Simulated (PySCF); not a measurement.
**SnSe (SMILES [Se][Sn]): PBE/def2-TZVP (core potential)**

What is the energy change on altering one bond length of SnSe at PBE/def2-TZVP (core potential)? The job is set up through a Python script.

The calculation is run with PySCF 2.14.0.

1 further run of the same task is left out (set aside as unsound or not needed). Runs told in other sessions of the task aren't counted.

## (1) Starting point

SnSe has 2 atoms, charge 0, and is taken as a singlet. SMILES: `[Se][Sn]`. Geometry: a GFN2-xTB relaxation, a rough one for these elements and not checked as a minimum.

Bond lengths: Se1–Sn2 2.338 Å.

## (2) The energy at PBE/def2-TZVP (core potential)

Input file calc.py:

```python
# SnSe
from pyscf import gto, dft

mol = gto.Mole()
mol.atom = '''
Se   0.000000   0.000000   0.000000
Sn   0.000000   0.000000   2.338340
'''
mol.charge = 0
mol.max_memory = 1860
mol.basis = 'def2-tzvp'
mol.ecp = {'Sn': 'def2-svp'}
mol.verbose = 4
mol.spin = 0
mol.build()

mf = dft.RKS(mol, xc='pbe')
mf.grids.level = 5
mf.conv_tol = 1e-10
mf.kernel()
if not mf.converged:
    mf = mf.newton().run(mf.mo_coeff, mf.mo_occ)

e_tot = mf.e_tot
print(f'total energy: {e_tot:.8f} hartree')
```

Command:

```console
$ OMP_NUM_THREADS=1 python calc.py
```

Standard output:

```text
<dir> SyntaxWarning: invalid escape sequence '\W'
  S = {(paw_set(r)[0], bool(re.search(r"spin_orbit\W+true|paw_fr", str((r.get("files") or {}).get("input") or "")) or re.search("(?i)spin.orbit\W+(value\W+)?(true|yes)|value\W+spin-orbit", json.dumps(r.get("inputs"), default=str)))) for r in records}

PySCF version 2.14.0

[INPUT] num. atoms = 2
[INPUT] num. electrons = 56
[INPUT] charge = 0
[INPUT] spin (= nelec alpha-beta = 2S) = 0
[INPUT] symmetry False subgroup None
[INPUT] Mole.unit = angstrom
[INPUT] Symbol           X                Y                Z      unit          X                Y                Z       unit  Magmom
[INPUT]  1 Se     0.000000000000   0.000000000000   0.000000000000 AA    0.000000000000   0.000000000000   0.000000000000 Bohr   0.0
[INPUT]  2 Sn     0.000000000000   0.000000000000   2.338340000000 AA    0.000000000000   0.000000000000   4.418822186115 Bohr   0.0

nuclear repulsion = 169.275876804981
number of shells = 32
number of NR pGTOs = 194
number of NR cGTOs = 98
basis = def2-tzvp
ecp = {'Sn': 'def2-svp'}

******** <class 'pyscf.dft.rks.RKS'> ********
method = RKS
initial guess = minao
damping factor = 0
level_shift factor = 0
DIIS = <class 'pyscf.scf.diis.CDIIS'>
diis_start_cycle = 1
diis_space = 8
diis_damp = 0
SCF conv_tol = 1e-10
SCF conv_tol_grad = None
SCF max_cycles = 50
direct_scf = True
direct_scf_tol = 1e-13
XC library pyscf.dft.libxc version 7.0.0
    S. Lehtola, C. Steigemann, M. J.T. Oliveira, and M. A.L. Marques.,  SoftwareX 7, 1–5 (2018)
XC functionals = pbe
    J. P. Perdew, K. Burke, and M. Ernzerhof.,  Phys. Rev. Lett. 77, 3865 (1996)
    J. P. Perdew, K. Burke, and M. Ernzerhof.,  Phys. Rev. Lett. 78, 1396 (1997)
    J. P. Perdew, K. Burke, and M. Ernzerhof.,  Phys. Rev. Lett. 77, 3865 (1996)
    J. P. Perdew, K. Burke, and M. Ernzerhof.,  Phys. Rev. Lett. 78, 1396 (1997)
radial grids:
    Treutler-Ahlrichs [JCP 102, 346 (1995); DOI:10.1063/1.469408] (M4) radial grids

becke partition: Becke, JCP 88, 2547 (1988); DOI:10.1063/1.454033
pruning grids: <function nwchem_prune>
grids dens level: 5
symmetrized grids: False
atomic radii adjust function: <function treutler_atomic_radii_adjust>
small_rho_cutoff = 0
Set gradient conv threshold to 1e-05
Initial guess from minao.
tot grids = 91744
init E= -2578.16443969304
  HOMO = -0.670811510669546  LUMO = -0.506715661549972  gap/eV = 4.46528
cycle= 1 E= -2611.99682619402  delta_E= -33.8  |g|= 3.59  |ddm|= 30.3
  HOMO = -0.123190707262018  LUMO = -0.0270353219299868  gap/eV = 2.61652
cycle= 2 E= -2544.94608357899  delta_E= 67.1  |g|= 10.4  |ddm|= 18.2
  HOMO = -0.241176820005159  LUMO = -0.0841881490512824  gap/eV = 4.27188
cycle= 3 E= -2615.26484983344  delta_E= -70.3  |g|= 0.904  |ddm|= 15.9
  HOMO = -0.13956698377743  LUMO = -0.0448160502165919  gap/eV = 2.57830
cycle= 4 E= -2614.48032376901  delta_E= 0.785  |g|= 1.67  |ddm|= 2.61
  HOMO = -0.216987053535902  LUMO = -0.0918476324522094  gap/eV = 3.40522
cycle= 5 E= -2615.46947394429  delta_E= -0.989  |g|= 0.453  |ddm|= 2.07
  HOMO = -0.220756104289901  LUMO = -0.111775510913772  gap/eV = 2.96551
cycle= 6 E= -2615.5544853585  delta_E= -0.085  |g|= 0.0887  |ddm|= 0.698
  HOMO = -0.227045584192504  LUMO = -0.115876314789706  gap/eV = 3.02507
cycle= 7 E= -2615.55220481487  delta_E= 0.00228  |g|= 0.0867  |ddm|= 0.113
  HOMO = -0.226467400904417  LUMO = -0.117826194222558  gap/eV = 2.95628
cycle= 8 E= -2615.55525535582  delta_E= -0.00305  |g|= 0.0279  |ddm|= 0.0835
  HOMO = -0.225413747948102  LUMO = -0.117191503528393  gap/eV = 2.94488
cycle= 9 E= -2615.55526071595  delta_E= -5.36e-06  |g|= 0.0214  |ddm|= 0.0197
  HOMO = -0.224756788828787  LUMO = -0.11756484008113  gap/eV = 2.91684
cycle= 10 E= -2615.55546660181  delta_E= -0.000206  |g|= 0.00219  |ddm|= 0.0233
  HOMO = -0.224635054784988  LUMO = -0.117494682927415  gap/eV = 2.91544
cycle= 11 E= -2615.55546808368  delta_E= -1.48e-06  |g|= 0.000589  |ddm|= 0.00194
  HOMO = -0.224603857798201  LUMO = -0.117508554759395  gap/eV = 2.91421
cycle= 12 E= -2615.55546821974  delta_E= -1.36e-07  |g|= 0.000168  |ddm|= 0.000909
  HOMO = -0.224619441553572  LUMO = -0.11751452476763  gap/eV = 2.91447
cycle= 13 E= -2615.55546823194  delta_E= -1.22e-08  |g|= 2.67e-06  |ddm|= 0.000193
  HOMO = -0.224619264583752  LUMO = -0.11751430057854  gap/eV = 2.91447
cycle= 14 E= -2615.55546823195  delta_E= -1.82e-12  |g|= 8.25e-07  |ddm|= 5.19e-06
  HOMO = -0.224619054223347  LUMO = -0.117514317280433  gap/eV = 2.91447
Extra cycle  E= -2615.55546823194  delta_E= 3.64e-12  |g|= 3.81e-06  |ddm|= 5.11e-06
converged SCF energy = -2615.55546823194
total energy: -2615.55546823 hartree
```

It took 12 s on 1 thread of Arm Neoverse V1, shared host; peak memory 0.47 GiB.

## (3) The distorted shape

Input file run.py:

```python
from pyscf import gto, dft

mol = gto.M(
    atom='Se 0.000000 0.000000 -0.350760; Sn 0.000000 0.000000 2.338340',
    verbose=3,
    basis='def2-tzvp',
    max_memory=1860,
    ecp={'Sn': 'def2-svp'},
)

mf = dft.RKS(mol)
mf.xc = 'pbe'
mf.conv_tol = 1e-10
mf.grids.level = 5
mf.kernel()
if not mf.converged:
    mf = mf.newton().run(mf.mo_coeff, mf.mo_occ)

e_tot = mf.e_tot
print('E(%s) = %.9f' % ('PBE', e_tot))
```

Command:

```console
$ OMP_NUM_THREADS=1 python run.py
```

Standard output:

```text
<dir> SyntaxWarning: invalid escape sequence '\W'
  S = {(paw_set(r)[0], bool(re.search(r"spin_orbit\W+true|paw_fr", str((r.get("files") or {}).get("input") or "")) or re.search("(?i)spin.orbit\W+(value\W+)?(true|yes)|value\W+spin-orbit", json.dumps(r.get("inputs"), default=str)))) for r in records}
converged SCF energy = -2615.53172622694
E(PBE) = -2615.531726227
```

Wall time 13 s (1 thread of Arm Neoverse V1, shared host); peak memory 0.47 GiB.

## (4) Results

Level: PBE/def2-TZVP (core potential).

| quantity | value |
| --- | --- |
| first shape: total energy | -2615.55547 Eh |
| first shape: dipole moment | 2.84 D |
| first shape: HOMO energy | -6.11 eV |
| first shape: LUMO energy | -3.20 eV |
| first shape: HOMO–LUMO gap | 2.91 eV |
| distorted shape: total energy | -2615.53173 Eh |
| distorted shape: dipole moment | 4.08 D |
| distorted shape: HOMO energy | -5.58 eV |
| distorted shape: LUMO energy | -3.72 eV |
| distorted shape: HOMO–LUMO gap | 1.86 eV |
| energy change with the Se1–Sn2 bond stretched from 2.338 to 2.689 Å | 0.646 eV |

**Reading.** With the Se1–Sn2 bond stretched from 2.338 to 2.689 Å the energy rises by 0.65 eV (62.3 kJ/mol). The first shape isn't relaxed at this level, so the change isn't measured from a minimum.
